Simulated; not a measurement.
# Sn: response to strain

Sn is deformed so: zz strain of -3 %. What stress and forces result, by LAPW, PAW and all-electron datasets made for the crystal?

Method: DFT LDA, scalar-relativistic.

### Step 1. The starting structure

Symmetry: Fd-3m, No. 227, cubic system. Conventional cell: a = 6.491 Å, b = 6.491 Å, c = 6.491 Å, α = 90.00°, β = 90.00°, γ = 90.00°. Sn (site symmetry -43m) has 4 Sn at 2.81 Å as nearest neighbours.

Coordinates:

```
CELL_PARAMETERS angstrom
0.00000 3.24560 3.24560
3.24560 0.00000 3.24560
3.24560 3.24560 0.00000
ATOMIC_POSITIONS crystal
Sn 0.50000 0.50000 0.50000
Sn 0.75000 0.75000 0.75000
```

Atoms are numbered in the order of the input: Sn1, Sn2.

### Step 2. After the deformation

Space group Fd-3m before, I4_1/amd after.

### Step 3. LAPW, all electrons

input.yaml

```yaml
crystal:
  lattice:
    - [0.0, 3.2456, 3.148232]
    - [3.2456, 0.0, 3.148232]
    - [3.2456, 3.2456, 0.0]
  atoms:
    - { symbol: Sn, position: [0.5, 0.5, 0.5] }
    - { symbol: Sn, position: [0.75, 0.75, 0.75] }
kpoints:
  mp_grid: { grid: [9, 9, 9] }
  band_path:
    path:
      - [0.0, 0.0, 0.0]
      - [0.0, 0.5, 0.5]
      - [0.25, 0.75, 0.5]
      - [0.0, 0.5, 0.0]
      - [0.0, 0.0, 0.0]
      - [0.5, 0.5, 0.0]
      - [0.3828515251, 0.6171484749, 0.0]
      - [-0.3828515251, 0.3828515251, 0.0]
      - [0.0, 0.0, 0.0]
    npoints: 5
scf:
  occupations: { method: fermi_dirac, width: 0.03 }
hamiltonian:
  xc: lda
  pseudopotentials: { kind: all_electron, lapw: { basis_error: 0.00025 } }
output:
  forces: true
  stress: true
  eigenvalues: true
```

Started as:

```sh
$ dft run input.yaml --threads 1 --pin off --max-ram 3072MiB --backend cpu --events-out ev --progress --plain --runs-dir out
```

The log of the run (excerpt; [...] marks lines left out):

```text
LAPW: plane waves up to 8.896 Å⁻¹, error target 2.5e-4 eV per atom; small_component_spin mean_spin; Sn in spheres of 1.391 Å, 22 of its electrons in bands, Dirac shells []
[...]
Pseudopotentials: kind: all_electron
Pseudopotential: Sn, LAPW, valence charge 22, Koelling and Harmon's equation, gaussian nucleus
Functional definition: SPW92
[...]
Crystal: 2 atoms, lattice volume = 66.326 Å³
Basis set: ecut = 301.5385471945913 eV, 797 PW (Γ), exchange–correlation at level 2
Bands: 27, of which v1, the nominal top of the filled ones, is band 22 counted from 1 (21 counted from 0)
Symmetry: 16 space group operations
Space group: I41/amd (ITA 141), of the structure as read, at distance tolerance 4.0e-5 Å
k-points: 75 of 729
[...]
SCF iter   1: F=—  HF=-335889.913100 eV  |F-HF|=—  |Δ(HF+E_count)|=         —  Δρ=1.92e-2  dr2=3.16e-1  ethr=7.13e-4  ⟨swp⟩=2.7  Hψ=13077  notcnv=0
[...]
the basis was enlarged: its passes take 323.3 KiB over the memory plan, 1 of 1 planned eigensolver slots
SCF iter   6: F=-335889.797512 eV  HF=-335889.797512 eV  |F-HF|=3.78e-9  |Δ(HF+E_count)|=   9.57e-6  Δρ=6.39e-6  dr2=2.27e-8  ethr=9.38e-9  ⟨swp⟩=2.2  Hψ=5647  notcnv=0
[...]
NSCF: frozen V_eff on 41 k-points
SCF converged after 6 iterations
Free energy (F): -335889.797512 eV
[...]
E sigma→0 (E₀):  -335889.797001 eV
Entropy (-TS):   -0.001022 eV (-0.511 meV/atom)
Fermi energy:    10.247056 eV
[...]
--- Forces (eV/Å), atoms counted from 1 ---
  atom   1  Sn     0.00000000     0.00000000    -0.00000000
  atom   2  Sn     0.00000000     0.00000000     0.00000000
[...]
--- Stress (GPa, compression-positive) ---
        0.747738       0.000000      -0.000000
        0.000000       0.747738      -0.000000
       -0.000000      -0.000000       1.671746
  P = ⅓ Tr σ = 1.0557 GPa (10.557 kbar)
--- Band table (eV; the first three rows and the last of 75) ---
[...]
```

Run time: 40 s. Hardware: 1 thread of Arm Neoverse V1, shared host; peak memory 0.5 GiB.

Read from it: pressure 1.06 GPa; no gap.

### Step 4. PAW on the default files

input.yaml

```yaml
crystal:
  lattice:
    - [0.0, 3.2456, 3.148232]
    - [3.2456, 0.0, 3.148232]
    - [3.2456, 3.2456, 0.0]
  atoms:
    - { symbol: Sn, position: [0.5, 0.5, 0.5] }
    - { symbol: Sn, position: [0.75, 0.75, 0.75] }
kpoints:
  mp_grid: { grid: [9, 9, 9] }
scf:
  occupations: { method: fermi_dirac, width: 0.03 }
hamiltonian:
  xc: lda
  pseudopotentials: { kind: paw }
output:
  forces: true
  stress: true
  eigenvalues: true
  efg: { contact_densities: true }
```

Started as:

```sh
$ dft run input.yaml --threads 1 --pin off --max-ram 3072MiB --backend cpu --events-out ev --progress --plain --runs-dir out
```

The log of the run (excerpt; [...] marks lines left out):

```text
Sn: output.efg is read without spin–orbit coupling, which moves field gradients at and beside such atoms by some per cent and up to a factor of two; PAW files take it under magnetization.noncollinear and magnetization.spin_orbit
[...]
Pseudopotentials: kind: paw
Pseudopotential: Sn, paw, valence charge 14, recommended cutoff 420 eV (normal)
Functional definition: SPW92
[...]
Crystal: 2 atoms, lattice volume = 66.326 Å³
Basis set: ecut = 420 eV, 1307 PW (Γ)
Bands: 18, of which v1, the nominal top of the filled ones, is band 14 counted from 1 (13 counted from 0)
Symmetry: 16 space group operations
Space group: I41/amd (ITA 141), of the structure as read, at distance tolerance 4.0e-5 Å
k-points: 75 of 729
[...]
SCF iter   1: F=—  HF=-11759.020431 eV  |F-HF|=—  |Δ(HF+E_count)|=         —  Δρ=6.19e-3  dr2=1.07e-2  ethr=1.77e-3  ⟨swp⟩=6.1  Hψ=7347  notcnv=0
[...]
  atom   1  Sn     0.00000000    -0.00000000     0.00000000
  atom   2  Sn     0.00000000    -0.00000000    -0.00000000
[...]
--- Stress (GPa, compression-positive) ---
        0.743858       0.000000      -0.000000
        0.000000       0.743858      -0.000000
       -0.000000      -0.000000       1.667288
  P = ⅓ Tr σ = 1.0517 GPa (10.517 kbar)
--- PAW observables at the nuclei: V_zz in 10²¹ V/m², potentials from the cell's mean, atoms counted from 1 ---
  atom   1  Sn V_zz =    +0.394345   η = 0.0000   by run symmetry: allowed
            electrostatic potential = -8171.053114 V   contact ρ = 1231449.102081 e/Å³
  atom   2  Sn V_zz =    +0.394345   η = 0.0000   by run symmetry: allowed
            electrostatic potential = -8171.053114 V   contact ρ = 1231449.102081 e/Å³
--- Band table (eV; the first three rows and the last of 75) ---
  k-point 0: bands = ["-13.7964", "-13.7812", "-13.7812", "-13.7243", "-13.7166", "-13.3900", "-13.3900", "-13.3762", "-13.3719", "-13.3656", "-2.9860", "7.2286", "7.9021", "7.9021", "8.1018", "9.9564", "10.0822", "10.0822"]
[...]
```

Wall time 6.3 s (1 thread of Arm Neoverse V1, shared host); peak memory 0.38 GiB.

This run gives: pressure 1.05 GPa; no gap; Vzz Sn1 0.39 (η = 0.00) (10²¹ V/m²).

### Step 5. All-electron PAW on datasets made for the crystal

Changes to input.yaml since step 4:

```diff
@@ -14,3 +14,3 @@
   xc: lda
-  pseudopotentials: { kind: paw }
+  pseudopotentials: { kind: all_electron, datasets: crystal }
 output:
```

Started as:

```sh
$ dft run input.yaml --threads 1 --pin off --max-ram 3072MiB --backend cpu --events-out ev --progress --plain --runs-dir out
```

The log of the run (excerpt; [...] marks lines left out):

```text
[...]
Sn: output.efg is read without spin–orbit coupling, which moves field gradients at and beside such atoms by some per cent and up to a factor of two; PAW files take it under magnetization.noncollinear and magnetization.spin_orbit
[...]
Pseudopotentials: kind: all_electron
Pseudopotential: Sn, paw, valence charge 14, recommended cutoff 240 eV (normal), Koelling and Harmon's equation, gaussian nucleus
Functional definition: SPW92
[...]
Crystal: 2 atoms, lattice volume = 66.326 Å³
Basis set: ecut = 240 eV, 535 PW (Γ)
Bands: 18, of which v1, the nominal top of the filled ones, is band 14 counted from 1 (13 counted from 0)
Symmetry: 16 space group operations
Space group: I41/amd (ITA 141), of the structure as read, at distance tolerance 4.0e-5 Å
k-points: 75 of 729
[...]
  atom   1  Sn    -0.00000000     0.00000000     0.00000000
  atom   2  Sn     0.00000000     0.00000000    -0.00000000
[...]
--- Stress (GPa, compression-positive) ---
        0.749225       0.000000      -0.000000
        0.000000       0.749225      -0.000000
       -0.000000      -0.000000       1.673074
  P = ⅓ Tr σ = 1.0572 GPa (10.572 kbar)
--- PAW observables at the nuclei: V_zz in 10²¹ V/m², potentials from the cell's mean, atoms counted from 1 ---
  atom   1  Sn V_zz =    +0.406460   η = 0.0000   by run symmetry: allowed
            electrostatic potential = -8167.026177 V   contact ρ = 1231331.621012 e/Å³
  atom   2  Sn V_zz =    +0.406460   η = 0.0000   by run symmetry: allowed
            electrostatic potential = -8167.026177 V   contact ρ = 1231331.621012 e/Å³
--- Band table (eV; the first three rows and the last of 75) ---
  k-point 0: bands = ["-11.3632", "-11.3476", "-11.3476", "-11.2908", "-11.2826", "-10.9555", "-10.9555", "-10.9413", "-10.9377", "-10.9312", "-0.5667", "9.6496", "10.3222", "10.3222", "10.5220", "12.3762"]
[...]
```

Wall time 8.9 s (1 thread of Arm Neoverse V1, shared host); peak memory 0.39 GiB.

This run gives: pressure 1.06 GPa; no gap; Vzz Sn1 0.41 (η = 0.00) (10²¹ V/m²).

### Step 6. Side by side

Stress (GPa, compression positive):

```csv
method,xx,yy,zz,yz,xz,xy
LAPW,0.75,0.75,1.67,0.00,0.00,0.00
PAW,0.74,0.74,1.67,0.00,0.00,0.00
crystal datasets,0.75,0.75,1.67,0.00,0.00,0.00
```

```
          method  pressure (GPa)  Vzz Sn1 (10²¹ V/m²)  SCF cycles, all passes
            LAPW            1.06                    –                       6
             PAW            1.05                 0.39                       7
crystal datasets            1.06                 0.41                       8
```

### Step 7. Outcome

| quantity | value |
| --- | --- |
| pressure | LAPW 1.06, PAW 1.05, crystal datasets 1.06 GPa |
| largest shear or deviatoric stress (LAPW) | 0.62 GPa |

What this shows: The largest part of the stress beyond the pressure is 0.62 GPa in size, in the zz component; the atoms are carried along and not relaxed. No run of the undeformed cell stands beside it, so the pressure holds what the given cell had before the change. PAW: stress within 0.01 GPa of LAPW. Crystal datasets: stress within 0.01 GPa of LAPW.
